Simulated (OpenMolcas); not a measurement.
# W²⁺ among point charges: CASSCF levels and susceptibility, part 2 of 2

How does a field of 5 point charges split the states of W²⁺, and what χT follows?

OpenMolcas 26.06; ANO-RCC-VDZP, DKH2, active space 4 electrons in 5 orbitals (5d), orbitals: per spin and parity. Surroundings: 5 point charges of -2 e arranged as a square pyramid (C4v), 2.04 Å from the ion, with the axial distance 1.836 Å. The active orbitals were held to one l. Earlier steps stand in the parts before.

## 6. RASSI: spin-orbit coupling between the states

a.inp reads:

```
&RASSI
NrOfJobIphs=3 5 45 50
1 2 3 4 5
1 2 3 4 5 6 7 8 9 10 11 12 13 14 15 16 17 18 19 20 21 22 23 24 25 26 27
28 29 30 31 32 33 34 35 36 37 38 39 40 41 42 43 44 45
1 2 3 4 5 6 7 8 9 10 11 12 13 14 15 16 17 18 19 20 21 22 23 24 25 26 27
28 29 30 31 32 33 34 35 36 37 38 39 40 41 42 43 44 45 46 47 48 49 50
IphNames
JOB001
JOB002
JOB003
EJob
SpinOrbit
DIPRint=1.0
SOCoupling=1000.0
Subsets=2
Property=9
'ANGMOM' 1 'ANGMOM' 2 'ANGMOM' 3 'MLTPL  1' 1 'MLTPL  1' 2 'MLTPL  1' 3
'AMFI' 1 'AMFI' 2 'AMFI' 3
SOProperty=3
'ANGMOM' 1 'ANGMOM' 2 'ANGMOM' 3
```

The program printed:

```text
SPIN-FREE ENERGIES:
  (Shifted by EMIN (a.u.) =     -16132.0653954653)

 SF State       Relative EMIN(au)   Rel lowest level(eV)    D:o, cm**(-1)      L_eff

     6             0.0000000000        0.0000000000              0.0000         3.8
     7             0.0000000000        0.0000000000              0.0000         3.8
     1             0.0076069674        0.2069961280           1669.5364         2.0
    51             0.0122736624        0.3339833684           2693.7575         4.4
    52             0.0330492579        0.8993161215           7253.4737         4.6
    53             0.0330492579        0.8993161215           7253.4737         4.6
     8             0.0361751134        0.9843749842           7939.5197         3.9
     2             0.0628560809        1.7104010951          13795.3152         2.0
    54             0.0667595094        1.8166187963          14652.0187         4.5
    55             0.0710840807        1.9342963767          15601.1524         4.9
     9             0.0717477285        1.9523551535          15746.8063         4.6
    11             0.0744943823        2.0270954110          16349.6271         3.3
    10             0.0744943823        2.0270954110          16349.6271         3.3
    12             0.0750322975        2.0417328284          16467.6858         3.7
    13             0.0789608415        2.1486339575          17329.9016         4.0
    56             0.0873590896        2.3771619295          19173.1040         4.1
    14             0.0902486772        2.4557916148          19807.2952         2.9
    15             0.0948428851        2.5808063797          20815.6072         3.7
    16             0.0948428857        2.5808063962          20815.6074         3.7
    57             0.0990690847        2.6958071301          21743.1509         4.8
    58             0.0990690847        2.6958071301          21743.1509         4.8
    17             0.0999103312        2.7186986126          21927.7831         3.6
     3             0.1040314164        2.8308390546          22832.2568         2.0
    59             0.1096157891        2.9827975752          24057.8849         4.8
    60             0.1187043153        3.2301089736          26052.5858         4.2
    18             0.1238418696        3.3699089463          27180.1487         3.4
    19             0.1238418701        3.3699089608          27180.1488         3.4
    20             0.1274547672        3.4682208990          27973.0880         4.5
    61             0.1350199707        3.6740805744          29633.4583         3.6
    62             0.1350800327        3.6757149434          29646.6404         4.6
    21             0.1355559099        3.6886642233          29751.0834         3.4
    63             0.1380383999        3.7562162174          30295.9269         4.4
    64             0.1380383999        3.7562162174          30295.9269         4.4
    22             0.1432225407        3.8972838735          31433.7143         3.4
     4             0.1436002968        3.9075631409          31516.6222         2.0
     5             0.1436002968        3.9075631409          31516.6222         2.0
    23             0.1507858950        4.1030932286          33093.6787         3.6
    24             0.1541739995        4.1952882497          33837.2817         4.1
    65             0.1565117309        4.2589011620          34350.3544         4.2
    66             0.1565117309        4.2589011620          34350.3544         4.2
Eigenvalues of complex Hamiltonian:
   -----------------------------------
  (Shifted by EMIN (a.u.) =     -16132.0653954653)

 SO State       Relative EMIN(au)   Rel lowest level(eV)    D:o, cm**(-1)     J-value

     1            -0.0202360288        0.0000000000              0.0000         2.9
     2            -0.0148596691        0.1462982004           1179.9746         2.7
     3            -0.0094205472        0.2943042456           2373.7238         3.0
     4            -0.0094205470        0.2943042520           2373.7239         3.0
     5            -0.0043791964        0.4314863897           3480.1724         2.9
     6            -0.0008057152        0.5287257667           4264.4609         3.4
     7             0.0069539360        0.7398766335           5967.5075         3.3
     8             0.0094169769        0.8068993893           6508.0825         2.6
     9             0.0095721007        0.8111205225           6542.1282         2.5
    10             0.0095721008        0.8111205268           6542.1282         2.5
    11             0.0121354965        0.8808740770           7104.7286         2.3
    12             0.0135803017        0.9201892303           7421.8267         3.2
    13             0.0222676845        1.1565849582           9328.4868         3.6
    14             0.0222676845        1.1565849583           9328.4868         3.6
    15             0.0291635323        1.3442305361          10841.9505         2.7
    16             0.0351138835        1.5061478404          12147.9016         3.3
    17             0.0351138836        1.5061478434          12147.9016         3.3
    18             0.0586965271        2.1478642643          17323.6936         3.2
    19             0.0600820371        2.1855659124          17627.7779         2.5
    20             0.0602526859        2.1902095023          17665.2310         2.3
    21             0.0619077126        2.2352450736          18028.4674         2.8
    22             0.0619077125        2.2352450719          18028.4673         2.8
    23             0.0626737595        2.2560902726          18196.5952         2.9
    24             0.0635050659        2.2787112723          18379.0459         3.2
    25             0.0678554280        2.3970906541          19333.8400         4.1
    26             0.0678554281        2.3970906582          19333.8400         4.1
    27             0.0697881268        2.4496820682          19758.0184         3.2
    28             0.0704937915        2.4688841839          19912.8939         2.9
    29             0.0704937916        2.4688841854          19912.8939         2.9
    30             0.0705249923        2.4697332006          19919.7416         3.9
    31             0.0709892137        2.4823653067          20021.6264         3.2
    32             0.0710055299        2.4828092942          20025.2075         2.8
    33             0.0712649217        2.4898677046          20082.1374         3.1
    34             0.0736739196        2.5554198767          20610.8513         3.0
    35             0.0736739195        2.5554198754          20610.8513         3.0
    36             0.0747276533        2.5840934321          20842.1191         3.3
    37             0.0766898545        2.6374876475          21272.7725         3.4
    38             0.0766898547        2.6374876528          21272.7725         3.4
    39             0.0773051453        2.6542305608          21407.8132         3.4
    40             0.0833993257        2.8200616581          22745.3312         2.1
    41             0.0848115651        2.8584906519          23055.2819         2.5
Weights of the five most important spin-orbit-free states for each spin-orbit state.

 SO State  Total energy (au)           Spin-free states, spin, and weights
 -------------------------------------------------------------------------------------------------------
    1        -0.020236       6 1.0  0.3235    7 1.0  0.3235    1 2.0  0.1898   51 0.0  0.0843   56 0.0  0.0137
    2        -0.014860       6 1.0  0.3407    7 1.0  0.3407    1 2.0  0.2916    3 2.0  0.0051   16 1.0  0.0039
    3        -0.009421       6 1.0  0.7055    1 2.0  0.2435   52 0.0  0.0121   12 1.0  0.0080    2 2.0  0.0072
    4        -0.009421       7 1.0  0.7055    1 2.0  0.2435   53 0.0  0.0121   12 1.0  0.0080    2 2.0  0.0072
    5        -0.004379       7 1.0  0.3353    6 1.0  0.3353    1 2.0  0.3004    2 2.0  0.0082   55 0.0  0.0034
    6        -0.000806       7 1.0  0.4724    6 1.0  0.4724   54 0.0  0.0182    2 2.0  0.0121   15 1.0  0.0054
    7         0.006954      51 0.0  0.5147    1 2.0  0.4386   11 1.0  0.0134   10 1.0  0.0134    7 1.0  0.0039
    8         0.009417       1 2.0  0.6800    7 1.0  0.1406    6 1.0  0.1406   17 1.0  0.0174    2 2.0  0.0044
    9         0.009572       1 2.0  0.7309    7 1.0  0.2172   53 0.0  0.0130   17 1.0  0.0078    3 2.0  0.0039
   10         0.009572       1 2.0  0.7309    6 1.0  0.2172   52 0.0  0.0130   17 1.0  0.0078    3 2.0  0.0039
   11         0.012135       1 2.0  0.6760    6 1.0  0.1460    7 1.0  0.1460    3 2.0  0.0103   19 1.0  0.0044
   12         0.013580       1 2.0  0.3332   51 0.0  0.3051    6 1.0  0.1073    7 1.0  0.1073    8 1.0  0.0667
```

Time for these steps: 27 s (1 thread of Arm Neoverse V1, shared host).

Spin-free states:

```tsv
state	degeneracy	E (cm-1)	free-ion L (%)
triplet	2	0	H (38)
quintet	1	1670	D (100)
singlet	1	2694	I (43)
singlet	2	7253	G (47)
triplet	1	7940	H (43)
quintet	1	13795	D (100)
singlet	1	14652	G (59)
singlet	1	15601	I (62)
triplet	1	15747	H (68)
triplet	2	16350	F (43)
triplet	1	16468	G (35)
triplet	1	17330	G (51)
singlet	1	19173	G (37)
triplet	1	19807	F (44)
triplet	2	20816	H (34)
singlet	2	21743	I (48)
triplet	1	21928	F (62)
quintet	1	22832	D (100)
singlet	1	24058	I (57)
singlet	1	26053	G (45)
triplet	2	27180	F (37)
triplet	1	27973	H (57)
singlet	1	29633	D (44)
singlet	1	29647	I (45)
```

With spin-orbit coupling:

| E (cm-1) | Degeneracy | 2S+1 | g |
| --- | --- | --- | --- |
| 0.0 | 1 | 3 |  |
| 1180 | 1 | 3 |  |
| 2374 | 2 | 3 | 0.00 0.00 2.40 |
| 3480 | 1 | 3 |  |
| 4264 | 1 | 3 |  |
| 5968 | 1 | 1 |  |
| 6508 | 1 | 5 |  |
| 6542 | 2 | 5 | 0.00 0.00 3.15 |
| 7105 | 1 | 5 |  |
| 7422 | 1 | 5 |  |
| 9328 | 2 | 1 | 0.00 0.00 0.15 |
| 10842 | 1 | 3 |  |
| 12148 | 2 | 3 | 0.00 0.00 1.77 |
| 17324 | 1 | 1 |  |
| 17628 | 1 | 5 |  |
| 17665 | 1 | 5 |  |
| 18028 | 2 | 5 | 0.00 0.00 3.30 |
| 18197 | 1 | 5 |  |
| 18379 | 1 | 1 |  |
| 19334 | 2 | 3 | 0.00 0.00 2.79 |
| 19758 | 1 | 3 |  |
| 19913 | 2 | 3 | 0.00 0.00 1.23 |
| 19920 | 1 | 3 |  |
| 20022 | 1 | 3 |  |

The table of states holds 24 of 76 computed; the rest, higher up, is left out. Principal g values are given for doublets only; a zero marks a field direction without first-order Zeeman splitting.

Powder χT (cm³ K/mol): 0.00 at 2 K, 0.01 at 5 K, 0.01 at 10 K, 0.03 at 20 K, 0.07 at 50 K, 0.13 at 100 K, 0.20 at 150 K, 0.27 at 200 K, 0.34 at 250 K, 0.40 at 300 K.

## 7. Results

What follows sums up all 2 parts.

```
                                            quantity                                value
                                              method                               CASSCF
                              spin-free ground state  triplet, 2-fold in its orbital part
first state of the same spin within the active space                 triplet at 7940 cm⁻¹
                                        lowest level                               1-fold
                                          next level                          1180.0 cm⁻¹
                                         χT at 300 K                       0.40 cm³ K/mol
                           effective moment at 300 K                              1.80 μB
```

What this shows: The spin-free ground state (triplet) comes to 38 % from free-ion H terms and has less than the highest spin computed. χT at 300 K is 0.40, against 1.00 cm³ K/mol for the spin alone, so spin-orbit coupling lowers it. The field of point charges can differ much from that of real complexes. With metal d orbitals alone active, the gaps between spin states are rough; where two lie within a few thousand cm-1, their order is open. Point charges carry no covalency, so the field is a model and not that of real ligands.
